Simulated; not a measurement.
# Ag3Sb: bonding charge in real space

For Ag3Sb at its listed geometry, this session asks how the density differs from that of free atoms, which states sit where, how the density follows a moved atom and how compression changes the bonding charge.

Program: an electronic-structure code. Level of theory: DFT PBE, scalar-relativistic, plane waves, PAW. These are calculated values, not measurements.

## 1. The structure to begin with

Symmetry: Pmm2, No. 25, orthorhombic system. Conventional cell: a = 2.990 Å, b = 4.820 Å, c = 5.225 Å, α = 90.00°, β = 90.00°, γ = 90.00°. Ag (site symmetry mm2) has 8 Ag at 2.94 to 2.99 Å and 4 Sb at 3.01 Å as nearest neighbours. Around Ag (site symmetry mm2) lie 10 Ag at 2.92 to 3.10 Å and 2 Sb at 3.03 Å. Around Ag (site symmetry mm2) lie 8 Ag at 2.92 to 3.10 Å and 4 Sb at 2.97 Å. Around Sb (site symmetry mm2) lie 10 Ag at 2.97 to 3.03 Å and 2 Sb at 2.99 Å.

Coordinates:

```cif
data_structure
_symmetry_space_group_name_H-M 'Pmm2'
_symmetry_Int_Tables_number 25
_cell_length_a 2.9900
_cell_length_b 4.8200
_cell_length_c 5.2250
_cell_angle_alpha 90.000
_cell_angle_beta 90.000
_cell_angle_gamma 90.000
_cell_volume 75.30
loop_
_atom_site_label
_atom_site_type_symbol
_atom_site_symmetry_multiplicity
_atom_site_Wyckoff_symbol
_atom_site_fract_x
_atom_site_fract_y
_atom_site_fract_z
_atom_site_occupancy
Ag1 Ag 1 c 0.50000 0.00000 0.50000 1
Ag2 Ag 1 b 0.00000 0.50000 0.35000 1
Ag3 Ag 1 d 0.50000 0.50000 0.83000 1
Sb1 Sb 1 a 0.00000 0.00000 0.00000 1
```

The structure comes from the Crystallography Open Database.

## 2. Self-consistent density

Contents of input.yaml:

```yaml
crystal:
  lattice:
    - [2.99, 0.0, 0.0]
    - [0.0, 4.82, 0.0]
    - [0.0, 0.0, 5.225]
  atoms:
    - { symbol: Ag, position: [0.5, 0.0, 0.5] }
    - { symbol: Ag, position: [0.0, 0.5, 0.35] }
    - { symbol: Ag, position: [0.5, 0.5, 0.83] }
    - { symbol: Sb, position: [0.0, 0.0, 0.0] }
basis:
  ecutwfc: 420
  fft_grid_basis: typed
kpoints:
  mp_grid: { grid: [12, 8, 8] }
hamiltonian:
  xc: pbe
  pseudopotentials: { kind: paw }
scf:
  occupations: { method: gaussian, width: 0.05 }
output:
  forces: true
  stress: true
  eigenvalues: true
  bader: true
  write_density: true
  volumetric_format: npy
  elf: true
```

Launch:

```sh
> dft run input.yaml --threads 1 --pin off --max-ram 2560MiB --backend cpu --events-out ev --progress --plain --runs-dir out
```

What it wrote:

```text
Warning: RAYON_NUM_THREADS=1 ignored (pool sized by the plan → 1); use --threads N
Engine: dft, aarch64-unknown-linux-gnu
Pseudopotentials: kind: paw
Pseudopotential: Ag, paw, valence charge 19, recommended cutoff 420 eV (normal), Ag.paw
Pseudopotential: Sb, paw, valence charge 15, recommended cutoff 420 eV (normal), Sb.paw
Functional definition: PBE
  parameter kappa = 0.804
  parameter beta = 0.06672455060314922
  exchange = pbe_x(kappa = kappa, mu = beta*pi^2/3)
  correlation = pbe_c(beta = beta)
Crystal: 4 atoms, lattice volume = 75.302 Å³
Basis set: ecut = 420 eV, 1441 PW (Γ), exchange–correlation on 40×72×72 points (8 copies of the dense FFT grid, shifted against one another)
Bands: 44, of which v1, the nominal top of the filled ones, is band 36 counted from 1 (35 counted from 0)
Symmetry: 4 space group operations
Space group: Pmm2 (ITA 25), of the structure as read, at distance tolerance 4.2e-5 Å
k-points: 175 of 768 (time reversal used)
Non-local potential: Ag, projectors of the file, l = 0: 3, l = 1: 2, l = 2: 2, l = 3: 1
Non-local potential: Sb, projectors of the file, l = 0: 2, l = 1: 2, l = 2: 2, l = 3: 2
PAW form: soft (Blöchl's): semilocal exchange-correlation on the pseudo side does not see the compensation charge
PAW one-centre angular grid: Ag, 590 points (default); XC on 64 Gauss nodes
PAW one-centre angular grid: Sb, 590 points (default); XC on 64 Gauss nodes
Initial density: superposition of atomic densities (neutral atoms: chi_scale 0, normalization atom), corrected by the library's trained network
Initial wavefunctions: pseudopotential atomic-orbital guess
Functional: x = pbe(κ = 0.804, μ = 0.2195149727645171), c = pbe(β = 0.06672455060314922)
SCF iter   1: F=—  HF=-29255.681463 eV  |F-HF|=—  |Δ(HF+E_count)|=         —  Δρ=1.99e-3  dr2=3.94e-3  ethr=1.77e-3  ⟨swp⟩=6.6  Hψ=30096  notcnv=0  defer=53
preconditioner: auto → Kerker (q_TF=auto, 2.708 Å⁻¹)  [metal: Δε(μ)=0.019 eV  Ē_g=15.333 eV  σ=0.050 eV  W_gap=0.20  n_scr=22 (ndim 8)  ℏωp=29.6 eV  f_vac=0.000  D(μ)=1.20/eV (n_scr^D=4)]
SCF iter   2: F=—  HF=-29255.681572 eV  |F-HF|=—  |Δ(HF+E_count)|=   1.09e-4  Δρ=1.13e-3  dr2=1.54e-3  ethr=5.47e-6  ⟨swp⟩=2.1  Hψ=11879  notcnv=0  defer=212
SCF iter   3: F=—  HF=-29255.681533 eV  |F-HF|=—  |Δ(HF+E_count)|=   3.89e-5  Δρ=3.10e-4  dr2=1.82e-4  ethr=2.13e-6  ⟨swp⟩=2.1  Hψ=9153  notcnv=0  defer=212
SCF iter   4: F=—  HF=-29255.681502 eV  |F-HF|=—  |Δ(HF+E_count)|=   3.12e-5  Δρ=1.18e-4  dr2=1.19e-5  ethr=2.53e-7  ⟨swp⟩=2.1  Hψ=9949  notcnv=0  defer=212
SCF iter   5: F=—  HF=-29255.681431 eV  |F-HF|=—  |Δ(HF+E_count)|=   7.09e-5  Δρ=3.30e-5  dr2=1.78e-6  ethr=1.66e-8  ⟨swp⟩=2.0  Hψ=10572  notcnv=0  defer=212
SCF iter   6: F=—  HF=-29255.681431 eV  |F-HF|=—  |Δ(HF+E_count)|=   3.18e-7  Δρ=1.24e-5  dr2=2.30e-7  ethr=2.48e-9  ⟨swp⟩=2.0  Hψ=11403  notcnv=0  defer=212
SCF iter   7: F=-29255.681431 eV  HF=-29255.681431 eV  |F-HF|=1.12e-8  |Δ(HF+E_count)|=   6.63e-8  Δρ=3.69e-6  dr2=1.81e-8  ethr=1.39e-10  ⟨swp⟩=8.8  Hψ=32181  notcnv=0
SCF 1 converged in 7 iterations: F = -29255.681431 eV  dr2 = 1.81e-8
SCF converged after 7 iterations
Free energy (F): -29255.681431 eV
Harris-Foulkes:  -29255.681431 eV  (|F-HF|=1.12e-8)
Internal energy: -29255.679926 eV  (E = F + TS)
E sigma→0 (E₀):  -29255.680678 eV
Entropy (-TS):   -0.001505 eV (-0.376 meV/atom)
Fermi energy:    16.425123 eV
--- Per-component energies (eV) ---
  E_band       = -854.930631
  E_kinetic    = 1791.326935
  E_local      = -8323.305762  (includes V_loc(G=0)·N_el)
  E_nonlocal   = 602.822195
  E_hartree    = 3803.054873
  E_xc         = -694.419196
  E_vxc        = -802.825466  (∫ρ·V_xc dr)
  E_paw        = -16281.611770  (= ΣΔE_a)
  E_vpaw       = -1729.056805  (= ΣTr[D̂ρ^β])
  E_aug_tail   = 0.000949  (compensation charges beyond the density's cutoff)
  E_ewald      = -10153.548149
  E_smearing   = -0.001505  (= −TS)
  E_closure    = -0.000000  (closes the sum)
  Σ components = -29255.681431   (vs F -29255.681431, Δ=0.00e0)
--- Forces (eV/Å), atoms counted from 1 ---
  atom   1  Ag     0.00000000     0.00000000    -0.04209088
  atom   2  Ag     0.00000000     0.00000000    -0.10955352
  atom   3  Ag     0.00000000     0.00000000    -0.08704189
  atom   4  Sb     0.00000000     0.00000000     0.23867695
  max |Σ_I F_I| component: 9.34e-6 eV/Å
--- Stress (GPa, compression-positive) ---
        9.789872       0.000000       0.000000
        0.000000       4.548009       0.000000
        0.000000       0.000000       4.585654
  P = ⅓ Tr σ = 6.3078 GPa (63.078 kbar)
--- Band table (eV; the first three rows and the last of 175) ---
  k-point 0: bands = ["-76.0055", "-75.9707", "-75.7589", "-39.5427", "-39.5016", "-39.4582", "-39.4448", "-39.4237", "-39.4167", "-39.2519", "-39.2354", "-39.1799", "-13.1651", "-12.9903", "-12.9902", "-12.9856", "-12.9777", "4.3114", "9.8623", "10.2765", "10.3108", "10.3341", "11.1492", "11.4656", "11.5030", "11.5330", "11.6186", "11.6475", "12.0278", "12.0832", "12.2952", "12.9638", "12.9905", "13.1617", "13.3091", "14.2132", "16.5370", "20.2110", "20.3223", "21.0392", "22.4120", "22.9965", "26.3124", "28.7773"]
  k-point 1: bands = ["-76.0055", "-75.9707", "-75.7589", "-39.5426", "-39.5016", "-39.4573", "-39.4448", "-39.4238", "-39.4168", "-39.2519", "-39.2364", "-39.1799", "-13.1650", "-12.9902", "-12.9900", "-12.9856", "-12.9777", "4.3578", "9.8492", "10.1986", "10.3315", "10.3556", "11.0190", "11.4711", "11.4905", "11.5447", "11.5746", "11.6481", "12.0202", "12.0753", "12.1452", "12.9051", "12.9173", "12.9924", "13.4770", "14.8911", "16.5786", "19.6846", "19.9231", "21.1294", "23.1850", "23.6175", "26.2084", "27.8835"]
  k-point 2: bands = ["-76.0055", "-75.9707", "-75.7589", "-39.5425", "-39.5015", "-39.4551", "-39.4446", "-39.4239", "-39.4168", "-39.2519", "-39.2387", "-39.1801", "-13.1650", "-12.9900", "-12.9896", "-12.9856", "-12.9777", "4.4778", "9.5665", "10.1716", "10.3921", "10.4310", "10.8638", "11.3331", "11.4707", "11.4851", "11.6524", "11.6910", "11.9997", "12.0045", "12.0556", "12.5021", "12.7453", "12.9968", "14.0943", "15.5425", "17.0761", "18.7150", "19.5156", "21.3619", "24.6758", "24.8827", "25.4885", "26.3925"]
  k-point 174: bands = ["-76.0019", "-75.9673", "-75.7556", "-39.5400", "-39.5034", "-39.4888", "-39.4775", "-39.4597", "-39.4069", "-39.2546", "-39.2356", "-39.2296", "-13.0684", "-13.0555", "-12.9823", "-12.9781", "-12.9270", "7.3846", "9.9895", "10.0812", "10.4499", "10.6820", "11.0757", "11.2002", "11.2598", "11.5949", "11.9357", "12.0698", "12.3696", "12.5312", "12.5927", "12.8995", "13.0092", "13.0221", "14.4030", "14.5335", "16.3874", "18.1553", "18.2357", "19.1267", "23.0557", "24.4150", "25.3759", "27.0103"]
--- Bader charges: 4 sites ---
  site symbol  charge [e]  shift [e]
     0     Ag     -0.0472     0.0000
     1     Ag     -0.0546     0.0000
     2     Ag     -0.0500     0.0000
     3     Sb      0.1519     0.0000
  estimated error of the sums over rays = 5.4e-4 e
```

Run time: 2.1 min. Hardware: 1 thread of Arm Neoverse N1, shared host; peak memory 0.6 GiB.

## 3. The fields of the base run

Density in a lattice plane of the grid's cell (edges 2.99 and 5.22 Å, at 0.000 of the third edge), which holds Ag and Sb.

Ten even steps from '0' (0.15 e/Å³) to '9' (23.11 e/Å³):
```
65200000000025
21000000000001
00000000000000
00000000000000
00000000000000
00000000000000
00000000000000
00000123210000
00001357531000
00002479742000
00001357531000
00000123210000
00000000000000
00000000000000
00000000000000
00000000000000
00000000000000
21000000000001
65200000000025
97310000000137
```
Columns run along the first of these edges and rows up along the second, over one cell in 14 and 20 even steps from the bottom left corner. Atoms in the plane (fractional): Ag at (0.50, 0.50), Sb at (0.00, 0.00).

ELF in the same plane.

Ten even steps from '0' (0.00) to '9' (0.87):
```
00023444443200
01234444444321
33344433344433
44444322234444
44432211122344
33222222222223
22222344432222
11234566654321
11235788875321
11246799976421
11235788875321
21224566654221
22222344432222
33222222222223
54432222222344
44444322234444
33344433344433
01234443444321
00023444443200
00023444443200
```
Columns run along the first of these edges and rows up along the second, over one cell in 14 and 20 even steps from the bottom left corner. Atoms in the plane (fractional): Ag at (0.50, 0.50), Sb at (0.00, 0.00).

Both are smooth fields of the valence electrons: close to the nuclei they are not physical.

Maxima of ELF outside the ion cores: 0.46 beside Sb, off the lines to its neighbours, 1.3 Å from Sb.

The reference for the deformation density is the superposition of neutral spherical atoms (taken from a run stopped after its first cycle, not shown).

Deformation density: the crystal less neutral atoms. These are valence pseudo-densities (PAW): inside the atomic spheres they are not the true ones.

Deformation density in a lattice plane of the grid's cell (edges 2.99 and 5.22 Å, at 0.000 of the third edge), which holds Ag and Sb.

Ten even steps from ' ' (-103.64 × 10⁻³ e/Å³) to '@' (40.07 × 10⁻³ e/Å³):
```
%%%%**++**##%%%%%%##**++**%%
****++++**##%%%%%%##**++++**
++++++**####%%%%%%####**++++
******####%%%%%%%%%%####****
######%%%%%%%%##%%%%%%%%####
##%%%%%%####******####%%%%%%
%%%%####**==--::--==**####%%
%%%%##**==::......::==**##%%
%%%%##++::::::::::::::++##%%
%%%%**==::--::  ::--::==**%%
%%%%##==::::::::::::::==##%%
%%%%##++--::......::--++##%%
%%%%%%##**==------==**##%%%%
%%%%%%%%####******####%%%%%%
%%%%%%%%%%%%%%%%%%%%%%%%%%%%
****######%%%%%%%%%%######**
++++******##########******++
****++++****######****++++**
%%%%**++++**##%%##**++++**%%
@@@@##**++**##%%##**++**##@@
```
Columns run along the first of these edges and rows up along the second, over one cell in 14 and 20 even steps from the bottom left corner. Atoms in the plane (fractional): Ag at (0.50, 0.50), Sb at (0.00, 0.00).

Ag–Ag (2.92 Å): Δρ is +0.03 e/Å³ at the midpoint. Ag–Sb (2.97 Å): Δρ is +0.02 e/Å³ at the midpoint. Sb–Sb (2.99 Å): Δρ is +0.02 e/Å³ at the midpoint. In all about 0.18 e an atom is rearranged against the free atoms. Bader charges: Ag −0.05 and Sb +0.15 e.

## 4. Densities by energy window

The windows are set from the levels of the base run, in eV from its Fermi level.

Changes to input.yaml since step 2:

```diff
@@ -20,9 +20,27 @@
   occupations: { method: gaussian, width: 0.05 }
+  n_extra_bands: 6
 output:
   forces: true
-  stress: true
+  stress: false
   eigenvalues: true
-  bader: true
-  write_density: true
+  bader: false
+  write_density: false
   volumetric_format: npy
-  elf: true
+  band_densities:
+    - { e_range: [-0.25, 0.25] }
+    - { e_range: [-1.2, 0.0] }
+    - { e_range: [0.0, 1.2] }
+    - { e_range: [-7.49, -4.98] }
+    - { e_range: [-4.98, -2.49] }
+    - { e_range: [-12.14, -8.63] }
+  dos:
+    e_range: [-30, 8]
+    de: 0.02
+    method: { smearing: { sigma: 0.03, scheme: gaussian } }
+    projected: { site_lists: { Ag: [Ag], Sb: [Sb] } }
+checkpoint:
+  read: start.run
+  write: ck
+  compress: false
+  write_wavefunctions: false
+  write_every: 100000
```

Launch:

```sh
> dft run input.yaml --threads 1 --pin off --max-ram 2560MiB --backend cpu --events-out ev --progress --plain --runs-dir out
```

What it wrote:

```text
Warning: RAYON_NUM_THREADS=1 ignored (pool sized by the plan → 1); use --threads N
scf.n_extra_bands = 6 over 36 filled bands (N_el = 72.0): the run solves 42 bands
[... 9 set-up lines as earlier in the session ...]
Crystal: 4 atoms, lattice volume = 75.302 Å³
Basis set: ecut = 420 eV, 1441 PW (Γ), exchange–correlation on 40×72×72 points (8 copies of the dense FFT grid, shifted against one another)
Bands: 42, of which v1, the nominal top of the filled ones, is band 36 counted from 1 (35 counted from 0)
[... 2 set-up lines as earlier in the session ...]
k-points: 175 of 768 (time reversal used)
[... 5 set-up lines as earlier in the session ...]
Initial density: read from a saved state, or passed on in memory by an earlier SCF of this step, an earlier step, the calling program or the single point that the run made first
Stability of the state it starts from, as read at its close in the unpolarized treatment: not read negative (Ritz values of 1 − χ₀K, real part plus size of imaginary part, from 1.2 to 1.5, by its mixing steps under the symmetry group of the SCF that read it)
[... 2 set-up lines as earlier in the session ...]
iter 1 solved again at ethr=5.17e-8 eV; its pass at ethr=3.10e-3 eV (dr2=3.72e-5 eV) is discarded
SCF iter   1: F=—  HF=-29255.681431 eV  |F-HF|=—  |Δ(HF+E_count)|=         —  Δρ=3.71e-6  dr2=1.91e-8  ethr=5.17e-8  ⟨swp⟩=3.5  Hψ=45175  notcnv=0
preconditioner: auto → Kerker (q_TF=auto, 2.708 Å⁻¹)  [metal: Δε(μ)=0.020 eV  Ē_g=14.181 eV  σ=0.050 eV  W_gap=0.22  n_scr=22 (ndim 8)  ℏωp=29.6 eV  f_vac=0.000  D(μ)=1.20/eV (n_scr^D=4)]
SCF iter   2: F=-29255.681431 eV  HF=-29255.681431 eV  |F-HF|=6.97e-9  |Δ(HF+E_count)|=   8.11e-8  Δρ=2.32e-6  dr2=1.03e-8  ethr=2.66e-11  ⟨swp⟩=6.9  Hψ=29707  notcnv=0
SCF 1 converged in 2 iterations: F = -29255.681431 eV  dr2 = 1.03e-8
NSCF: frozen V_eff on 3 k-points
SCF converged after 2 iterations
Free energy (F): -29255.681431 eV
Harris-Foulkes:  -29255.681431 eV  (|F-HF|=6.97e-9)
Internal energy: -29255.679926 eV  (E = F + TS)
E sigma→0 (E₀):  -29255.680678 eV
Entropy (-TS):   -0.001505 eV (-0.376 meV/atom)
Fermi energy:    16.425126 eV
--- Per-component energies (eV) ---
  E_band       = -854.930315
  E_kinetic    = 1791.326864
  E_local      = -8323.305396  (includes V_loc(G=0)·N_el)
  E_nonlocal   = 602.822098
  E_hartree    = 3803.054606
  E_xc         = -694.419206
  E_vxc        = -802.825480  (∫ρ·V_xc dr)
  E_paw        = -16281.611690  (= ΣΔE_a)
  E_vpaw       = -1729.056909  (= ΣTr[D̂ρ^β])
  E_aug_tail   = 0.000949  (compensation charges beyond the density's cutoff)
  E_ewald      = -10153.548149
  E_smearing   = -0.001505  (= −TS)
  E_closure    = 0.000000  (closes the sum)
  Σ components = -29255.681431   (vs F -29255.681431, Δ=0.00e0)
--- Forces (eV/Å), atoms counted from 1 ---
  atom   1  Ag     0.00000000     0.00000000    -0.04208940
  atom   2  Ag     0.00000000     0.00000000    -0.10955361
  atom   3  Ag     0.00000000     0.00000000    -0.08704148
  atom   4  Sb     0.00000000     0.00000000     0.23867724
  max |Σ_I F_I| component: 7.25e-6 eV/Å
--- Band table (eV; the first three rows and the last of 175) ---
  k-point 0: bands = ["-76.0055", "-75.9707", "-75.7589", "-39.5426", "-39.5016", "-39.4581", "-39.4448", "-39.4237", "-39.4168", "-39.2519", "-39.2354", "-39.1799", "-13.1650", "-12.9903", "-12.9902", "-12.9856", "-12.9777", "4.3114", "9.8623", "10.2765", "10.3108", "10.3341", "11.1492", "11.4656", "11.5030", "11.5330", "11.6186", "11.6476", "12.0278", "12.0832", "12.2952", "12.9638", "12.9905", "13.1617", "13.3091", "14.2132", "16.5370", "20.2110", "20.3223", "21.0392", "22.4120", "22.9965"]
  k-point 1: bands = ["-76.0055", "-75.9707", "-75.7589", "-39.5426", "-39.5016", "-39.4573", "-39.4448", "-39.4238", "-39.4168", "-39.2519", "-39.2364", "-39.1799", "-13.1650", "-12.9902", "-12.9900", "-12.9856", "-12.9777", "4.3578", "9.8492", "10.1986", "10.3315", "10.3556", "11.0190", "11.4711", "11.4905", "11.5447", "11.5746", "11.6481", "12.0202", "12.0753", "12.1452", "12.9051", "12.9173", "12.9924", "13.4770", "14.8911", "16.5786", "19.6846", "19.9231", "21.1294", "23.1850", "23.6175"]
  k-point 2: bands = ["-76.0054", "-75.9707", "-75.7589", "-39.5425", "-39.5015", "-39.4551", "-39.4446", "-39.4239", "-39.4168", "-39.2519", "-39.2387", "-39.1801", "-13.1650", "-12.9900", "-12.9896", "-12.9856", "-12.9777", "4.4778", "9.5665", "10.1716", "10.3921", "10.4310", "10.8638", "11.3331", "11.4707", "11.4851", "11.6524", "11.6910", "11.9997", "12.0045", "12.0556", "12.5021", "12.7453", "12.9968", "14.0943", "15.5425", "17.0761", "18.7150", "19.5156", "21.3619", "24.6758", "24.8827"]
  k-point 174: bands = ["-76.0019", "-75.9673", "-75.7556", "-39.5400", "-39.5034", "-39.4888", "-39.4775", "-39.4597", "-39.4069", "-39.2546", "-39.2356", "-39.2295", "-13.0684", "-13.0554", "-12.9823", "-12.9781", "-12.9270", "7.3846", "9.9895", "10.0812", "10.4499", "10.6820", "11.0756", "11.2002", "11.2598", "11.5949", "11.9357", "12.0698", "12.3696", "12.5312", "12.5927", "12.8995", "13.0092", "13.0221", "14.4030", "14.5335", "16.3874", "18.1553", "18.2357", "19.1267", "23.0557", "24.4150"]
--- Band densities, each state counted as filled ---
  window                                       electrons  max residual (eV)  cut levels
  e_range: [-0.25, 0.25]                        0.656250             2.9e-4           0
  e_range: [-1.2, 0]                            1.463542             2.3e-6           0
  e_range: [0, 1.2]                             1.510417             4.9e-4           0
  e_range: [-7.49, -4.98]                      14.570313             2.4e-6           0
  e_range: [-4.98, -2.49]                      18.164063             2.3e-6           0
  e_range: [-12.14, -8.63]                      2.000000             2.2e-6           0
```

Run time: 73 s. Hardware: 1 thread of Arm Neoverse N1, shared host; peak memory 0.57 GiB.

```
window (eV from the Fermi level)                                  what it holds  electrons a cell                        main Löwdin character
                −12.1 to −8.6 eV                      a separate group of bands              2.00  Sb 5s (70 %), Ag 5s (15 %) and Ag 4d (10 %)
                 −7.5 to −5.0 eV   the lower third of the occupied valence band             14.57                Ag 4d (85 %) and Sb 5p (10 %)
                 −5.0 to −2.5 eV  the middle third of the occupied valence band             18.16                                 Ag 4d (90 %)
                  −1.2 to 0.0 eV   the filled states just under the Fermi level              1.46  Sb 5p (45 %), Ag 5s (30 %) and Ag 4d (20 %)
               −0.25 to +0.25 eV                  the states at the Fermi level              0.66  Sb 5p (45 %), Ag 5s (30 %) and Ag 4d (15 %)
                  0.0 to +1.2 eV     the empty states just over the Fermi level              1.51  Sb 5p (40 %), Ag 5s (40 %) and Ag 4d (15 %)
```

Density of the states at the Fermi level, scaled to one electron a cell, in a lattice plane of the grid's cell (edges 2.99 and 5.22 Å, at 0.000 of the third edge), which holds Ag and Sb.

Ten even steps from '0' (5.87 × 10⁻³ per Å³) to '9' (106.51 × 10⁻³ per Å³):
```
11123322233211
01122211122211
12222100012222
11111000001111
10000000000000
00000000000000
00000011100000
00000234320000
00001367631000
00001479741000
00001367631000
00000234320000
00000011100000
00000000000000
00000000000000
11111000001111
11122111112211
00122221222210
11123322233211
33223322233223
```
Columns run along the first of these edges and rows up along the second, over one cell in 14 and 20 even steps from the bottom left corner. Atoms in the plane (fractional): Ag at (0.50, 0.50), Sb at (0.00, 0.00).

Löwdin projections on the PAW files' atomic orbitals give Sb 5p (45 %), Ag 5s (30 %) and Ag 4d (15 %). In space (atomic cells sized by Bader volumes) the density divides as Ag about 60 % and Sb about 40 %. 

[end of part 1 of 2]
